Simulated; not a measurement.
# Hf (Im-3m): compression over a wide range

How does Hf (Im-3m) respond to strong compression and slight expansion? The run doesn't test whether this is the element's stable form.

Computed with an electronic-structure code (DFT PBEsol, scalar-relativistic, plane waves, PAW, unless a step's input says otherwise).

## Step 1: The structure to begin with

It takes space group Im-3m (No. 229, cubic). The conventional cell has a = 3.491 Å, b = 3.491 Å, c = 3.491 Å, α = 90.00°, β = 90.00°, γ = 90.00°. Hf (site symmetry m-3m) is surrounded by 8 Hf at 3.02 Å.

Structure file:

```cif
data_structure
_symmetry_space_group_name_H-M 'Im-3m'
_symmetry_Int_Tables_number 229
_cell_length_a 3.4906
_cell_length_b 3.4906
_cell_length_c 3.4906
_cell_angle_alpha 90.000
_cell_angle_beta 90.000
_cell_angle_gamma 90.000
_cell_volume 42.53
loop_
_atom_site_label
_atom_site_type_symbol
_atom_site_symmetry_multiplicity
_atom_site_Wyckoff_symbol
_atom_site_fract_x
_atom_site_fract_y
_atom_site_fract_z
_atom_site_occupancy
Hf1 Hf 2 a 0.00000 0.00000 0.00000 1
```

An earlier run at PBEsol left this cell at 21.265 Å³/atom and -0.01 GPa (18×18×18 mesh).

## Step 2: Volume × 0.96

Input file input.yaml:

```yaml
crystal:
  lattice:
    - [-1.7217163353, 1.7217163353, 1.7217163353]
    - [1.7217163353, -1.7217163353, 1.7217163353]
    - [1.7217163353, 1.7217163353, -1.7217163353]
  atoms:
    - { symbol: Hf, position: [0.0, 0.0, 0.0] }
basis:
  ecutwfc: 420
  ecutrho_ratio: 4
kpoints:
  mp_grid: { grid: [18, 18, 18] }
hamiltonian:
  xc: pbesol
scf:
  occupations: { method: gaussian, width: 0.05 }
output:
  forces: true
  stress: true
  eigenvalues: true
```

The run is started by

```
$ dft run input.yaml --threads 1 --pin off --max-ram 2560MiB --backend cpu --events-out ev --progress --plain --runs-dir out
```

The log of the run, shortened:

```text
Warning: RAYON_NUM_THREADS=1 ignored (pool sized by the plan → 1); use --threads N
[...]
Pseudopotentials: kind: paw
Pseudopotential: Hf, paw, valence charge 26, recommended cutoff 420 eV (normal), Hf.paw
Functional definition: PBEsol
[...]
Crystal: 1 atoms, lattice volume = 20.415 Å³
Basis set: ecut = 420 eV, 381 PW (Γ), exchange–correlation on 40×40×40 points (8 copies of the dense FFT grid, shifted against one another)
Bands: 17, of which v1, the nominal top of the filled ones, is band 13 counted from 1 (12 counted from 0)
Symmetry: 48 space group operations
Space group: Im-3m (ITA 229), of the structure as read, at distance tolerance 2.7e-5 Å
k-points: 195 of 5832
[...]
SCF iter   1: F=—  HF=-15597.848142 eV  |F-HF|=—  |Δ(HF+E_count)|=         —  Δρ=3.99e-3  dr2=1.75e-3  ethr=1.77e-3  ⟨swp⟩=5.7  Hψ=14914  notcnv=0
[...]
SCF iter   8: F=-15597.847794 eV  HF=-15597.847794 eV  |F-HF|=1.81e-9  |Δ(HF+E_count)|=  3.35e-10  Δρ=1.17e-6  dr2=9.67e-11  ethr=7.53e-12  ⟨swp⟩=4.7  Hψ=11883  notcnv=0
[...]
SCF converged after 8 iterations
Free energy (F): -15597.847794 eV
[...]
E sigma→0 (E₀):  -15597.846570 eV
Entropy (-TS):   -0.002448 eV (-2.448 meV/atom)
Fermi energy:    21.448529 eV
[...]
--- Forces (eV/Å), atoms counted from 1 ---
  atom   1  Hf    -0.00000000    -0.00000000    -0.00000000
[...]
--- Stress (GPa, compression-positive) ---
        4.635668       0.000000       0.000000
        0.000000       4.635668       0.000000
        0.000000       0.000000       4.635668
  P = ⅓ Tr σ = 4.6357 GPa (46.357 kbar)
--- Band table (eV; the first three rows and the last of 195) ---
  k-point 0: bands = ["-39.8212", "-7.9881", "-7.9881", "-7.9881", "10.2223", "10.2223", "10.2223", "10.3191", "10.3191", "10.3191", "10.3594", "14.1398", "23.0158", "23.0158", "23.0158", "26.0820", "26.0820"]
[...]
```

Run time: 4.2 s. Hardware: 1 thread of Arm Neoverse V2, shared host; peak memory 0.33 GiB.

Read off: volume 20.415 Å³/atom, pressure 4.64 GPa, a metal on this mesh.

## Step 3: Volume × 1.04

input.yaml: that of step 2 with these lines changed.

```diff
@@ -2,5 +2,5 @@
   lattice:
-    - [-1.7217163353, 1.7217163353, 1.7217163353]
-    - [1.7217163353, -1.7217163353, 1.7217163353]
-    - [1.7217163353, 1.7217163353, -1.7217163353]
+    - [-1.7682715874, 1.7682715874, 1.7682715874]
+    - [1.7682715874, -1.7682715874, 1.7682715874]
+    - [1.7682715874, 1.7682715874, -1.7682715874]
   atoms:
```

The run is started by

```
$ dft run input.yaml --threads 1 --pin off --max-ram 2560MiB --backend cpu --events-out ev --progress --plain --runs-dir out
```

The log of the run, shortened:

```text
Warning: RAYON_NUM_THREADS=1 ignored (pool sized by the plan → 1); use --threads N
[...]
[... 3 set-up lines as earlier in the session ...]
[...]
Crystal: 1 atoms, lattice volume = 22.116 Å³
Basis set: ecut = 420 eV, 429 PW (Γ), exchange–correlation on 48×48×48 points (8 copies of the dense FFT grid, shifted against one another)
Bands: 17, of which v1, the nominal top of the filled ones, is band 13 counted from 1 (12 counted from 0)
[... 1 set-up line as earlier in the session ...]
Space group: Im-3m (ITA 229), of the structure as read, at distance tolerance 2.8e-5 Å
k-points: 195 of 5832
[...]
SCF iter   1: F=—  HF=-15597.849372 eV  |F-HF|=—  |Δ(HF+E_count)|=         —  Δρ=3.36e-3  dr2=1.42e-3  ethr=1.77e-3  ⟨swp⟩=5.2  Hψ=14175  notcnv=0
[...]
SCF iter   7: F=-15597.849153 eV  HF=-15597.849153 eV  |F-HF|=9.99e-9  |Δ(HF+E_count)|=   6.54e-9  Δρ=1.66e-6  dr2=3.39e-10  ethr=2.33e-11  ⟨swp⟩=4.2  Hψ=11428  notcnv=0
[...]
SCF converged after 7 iterations
Free energy (F): -15597.849153 eV
[...]
E sigma→0 (E₀):  -15597.847864 eV
Entropy (-TS):   -0.002579 eV (-2.579 meV/atom)
Fermi energy:    19.650960 eV
[...]
--- Forces (eV/Å), atoms counted from 1 ---
  atom   1  Hf     0.00000000    -0.00000000     0.00000000
[...]
--- Stress (GPa, compression-positive) ---
       -3.850113       0.000000       0.000000
       -0.000000      -3.850113      -0.000000
        0.000000       0.000000      -3.850113
  P = ⅓ Tr σ = -3.8501 GPa (-38.501 kbar)
--- Band table (eV; the first three rows and the last of 195) ---
  k-point 0: bands = ["-41.8311", "-10.0875", "-10.0875", "-10.0875", "8.1998", "8.1998", "8.1998", "8.2753", "8.2753", "8.2753", "8.3069", "12.5776", "21.1545", "21.1545", "21.1545", "23.9824", "23.9824"]
[...]
```

Run time: 3.9 s. Hardware: 1 thread of Arm Neoverse V2, shared host; peak memory 0.34 GiB.

Result: volume 22.116 Å³/atom, pressure -3.85 GPa, metallic.

## Step 4: Volume × 0.92

input.yaml: that of step 3 with these lines changed.

```diff
@@ -2,5 +2,5 @@
   lattice:
-    - [-1.7682715874, 1.7682715874, 1.7682715874]
-    - [1.7682715874, -1.7682715874, 1.7682715874]
-    - [1.7682715874, 1.7682715874, -1.7682715874]
+    - [-1.6974635789, 1.6974635789, 1.6974635789]
+    - [1.6974635789, -1.6974635789, 1.6974635789]
+    - [1.6974635789, 1.6974635789, -1.6974635789]
   atoms:
```

The run is started by

```
$ dft run input.yaml --threads 1 --pin off --max-ram 2560MiB --backend cpu --events-out ev --progress --plain --runs-dir out
```

The log of the run, shortened:

```text
Warning: RAYON_NUM_THREADS=1 ignored (pool sized by the plan → 1); use --threads N
[...]
[... 3 set-up lines as earlier in the session ...]
[...]
Crystal: 1 atoms, lattice volume = 19.564 Å³
Basis set: ecut = 420 eV, 381 PW (Γ), exchange–correlation on 40×40×40 points (8 copies of the dense FFT grid, shifted against one another)
Bands: 17, of which v1, the nominal top of the filled ones, is band 13 counted from 1 (12 counted from 0)
[... 2 set-up lines as earlier in the session ...]
k-points: 195 of 5832
[...]
SCF iter   1: F=—  HF=-15597.809175 eV  |F-HF|=—  |Δ(HF+E_count)|=         —  Δρ=4.37e-3  dr2=2.04e-3  ethr=1.77e-3  ⟨swp⟩=5.6  Hψ=15108  notcnv=0
[...]
SCF iter   8: F=-15597.808844 eV  HF=-15597.808844 eV  |F-HF|=1.47e-9  |Δ(HF+E_count)|=   2.99e-9  Δρ=1.25e-6  dr2=1.59e-10  ethr=1.15e-11  ⟨swp⟩=4.8  Hψ=12167  notcnv=0
[...]
SCF converged after 8 iterations
Free energy (F): -15597.808844 eV
[...]
E sigma→0 (E₀):  -15597.807671 eV
Entropy (-TS):   -0.002346 eV (-2.346 meV/atom)
Fermi energy:    22.446987 eV
[...]
--- Forces (eV/Å), atoms counted from 1 ---
  atom   1  Hf    -0.00000000     0.00000000     0.00000000
[...]
--- Stress (GPa, compression-positive) ---
       10.174576       0.000000      -0.000000
       -0.000000      10.174576      -0.000000
        0.000000       0.000000      10.174576
  P = ⅓ Tr σ = 10.1746 GPa (101.746 kbar)
--- Band table (eV; the first three rows and the last of 195) ---
  k-point 0: bands = ["-38.7141", "-6.8206", "-6.8206", "-6.8206", "11.3392", "11.3392", "11.3392", "11.4496", "11.4496", "11.4496", "11.4949", "15.0325", "24.0534", "24.0534", "24.0534", "27.2512", "27.2512"]
[...]
```

It took 4.1 s on 1 thread of Arm Neoverse V2, shared host; peak memory 0.33 GiB.

In short: volume 19.564 Å³/atom, pressure 10.17 GPa, metallic.

## Step 5: Volume × 0.88

input.yaml: that of step 4 with these lines changed.

```diff
@@ -2,5 +2,5 @@
   lattice:
-    - [-1.6974635789, 1.6974635789, 1.6974635789]
-    - [1.6974635789, -1.6974635789, 1.6974635789]
-    - [1.6974635789, 1.6974635789, -1.6974635789]
+    - [-1.6724972526, 1.6724972526, 1.6724972526]
+    - [1.6724972526, -1.6724972526, 1.6724972526]
+    - [1.6724972526, 1.6724972526, -1.6724972526]
   atoms:
```

The run is started by

```
$ dft run input.yaml --threads 1 --pin off --max-ram 2560MiB --backend cpu --events-out ev --progress --plain --runs-dir out
```

The log of the run, shortened:

```text
Warning: RAYON_NUM_THREADS=1 ignored (pool sized by the plan → 1); use --threads N
[...]
[... 3 set-up lines as earlier in the session ...]
[...]
Crystal: 1 atoms, lattice volume = 18.714 Å³
Basis set: ecut = 420 eV, 369 PW (Γ), exchange–correlation on 40×40×40 points (8 copies of the dense FFT grid, shifted against one another)
Bands: 17, of which v1, the nominal top of the filled ones, is band 13 counted from 1 (12 counted from 0)
[... 2 set-up lines as earlier in the session ...]
k-points: 195 of 5832
[...]
SCF iter   1: F=—  HF=-15597.738912 eV  |F-HF|=—  |Δ(HF+E_count)|=         —  Δρ=4.73e-3  dr2=2.25e-3  ethr=1.77e-3  ⟨swp⟩=5.7  Hψ=15222  notcnv=0
[...]
SCF iter   8: F=-15597.738539 eV  HF=-15597.738539 eV  |F-HF|=1.98e-9  |Δ(HF+E_count)|=   2.18e-8  Δρ=1.24e-6  dr2=2.77e-10  ethr=2.85e-11  ⟨swp⟩=5.1  Hψ=12626  notcnv=0
[...]
SCF converged after 8 iterations
Free energy (F): -15597.738539 eV
[...]
E sigma→0 (E₀):  -15597.737453 eV
Entropy (-TS):   -0.002172 eV (-2.172 meV/atom)
Fermi energy:    23.548909 eV
[...]
--- Forces (eV/Å), atoms counted from 1 ---
  atom   1  Hf     0.00000000     0.00000000    -0.00000000
[...]
--- Stress (GPa, compression-positive) ---
       16.435066      -0.000000       0.000000
       -0.000000      16.435066       0.000000
        0.000000       0.000000      16.435066
  P = ⅓ Tr σ = 16.4351 GPa (164.351 kbar)
--- Band table (eV; the first three rows and the last of 195) ---
  k-point 0: bands = ["-37.5247", "-5.5573", "-5.5573", "-5.5573", "12.5410", "12.5410", "12.5410", "12.6672", "12.6672", "12.6672", "12.7183", "16.0148", "25.1766", "25.1766", "25.1766", "28.5151", "28.5151"]
[...]
```

Run time: 3.6 s. Hardware: 1 thread of Arm Neoverse V2, shared host; peak memory 0.33 GiB.

In short: volume 18.714 Å³/atom, pressure 16.44 GPa, no gap.

## Step 6: Volume × 0.84

input.yaml: that of step 5 with these lines changed.

```diff
@@ -2,5 +2,5 @@
   lattice:
-    - [-1.6724972526, 1.6724972526, 1.6724972526]
-    - [1.6724972526, -1.6724972526, 1.6724972526]
-    - [1.6724972526, 1.6724972526, -1.6724972526]
+    - [-1.6467624328, 1.6467624328, 1.6467624328]
+    - [1.6467624328, -1.6467624328, 1.6467624328]
+    - [1.6467624328, 1.6467624328, -1.6467624328]
   atoms:
```

The run is started by

```
$ dft run input.yaml --threads 1 --pin off --max-ram 2560MiB --backend cpu --events-out ev --progress --plain --runs-dir out
```

The log of the run, shortened:

```text
Warning: RAYON_NUM_THREADS=1 ignored (pool sized by the plan → 1); use --threads N
[...]
[... 3 set-up lines as earlier in the session ...]
[...]
Crystal: 1 atoms, lattice volume = 17.863 Å³
Basis set: ecut = 420 eV, 369 PW (Γ), exchange–correlation on 40×40×40 points (8 copies of the dense FFT grid, shifted against one another)
Bands: 17, of which v1, the nominal top of the filled ones, is band 13 counted from 1 (12 counted from 0)
[... 1 set-up line as earlier in the session ...]
Space group: Im-3m (ITA 229), of the structure as read, at distance tolerance 2.6e-5 Å
k-points: 195 of 5832
[...]
SCF iter   1: F=—  HF=-15597.632310 eV  |F-HF|=—  |Δ(HF+E_count)|=         —  Δρ=4.86e-3  dr2=2.19e-3  ethr=1.77e-3  ⟨swp⟩=5.6  Hψ=15329  notcnv=0
[...]
SCF iter   7: F=-15597.632305 eV  HF=-15597.632306 eV  |F-HF|=7.41e-8  |Δ(HF+E_count)|=   2.57e-7  Δρ=7.31e-6  dr2=9.30e-9  ethr=3.24e-10  ⟨swp⟩=5.3  Hψ=13652  notcnv=0
[...]
SCF converged after 7 iterations
Free energy (F): -15597.632305 eV
[...]
E sigma→0 (E₀):  -15597.631501 eV
Entropy (-TS):   -0.001608 eV (-1.608 meV/atom)
Fermi energy:    24.772588 eV
[...]
--- Forces (eV/Å), atoms counted from 1 ---
  atom   1  Hf    -0.00000000     0.00000000     0.00000000
[...]
--- Stress (GPa, compression-positive) ---
       23.919413       0.000000      -0.000000
       -0.000000      23.919413       0.000000
        0.000000       0.000000      23.919413
  P = ⅓ Tr σ = 23.9194 GPa (239.194 kbar)
--- Band table (eV; the first three rows and the last of 195) ---
  k-point 0: bands = ["-36.2498", "-4.1910", "-4.1910", "-4.1910", "13.8325", "13.8325", "13.8325", "13.9777", "13.9777", "13.9777", "14.0352", "17.1005", "26.3937", "26.3937", "26.3937", "29.8837", "29.8837"]
[...]
```

Wall time 3.2 s (1 thread of Arm Neoverse V2, shared host); peak memory 0.32 GiB.

Read off: volume 17.863 Å³/atom, pressure 23.92 GPa, no gap.

(Part 1 of 2 ends here.)
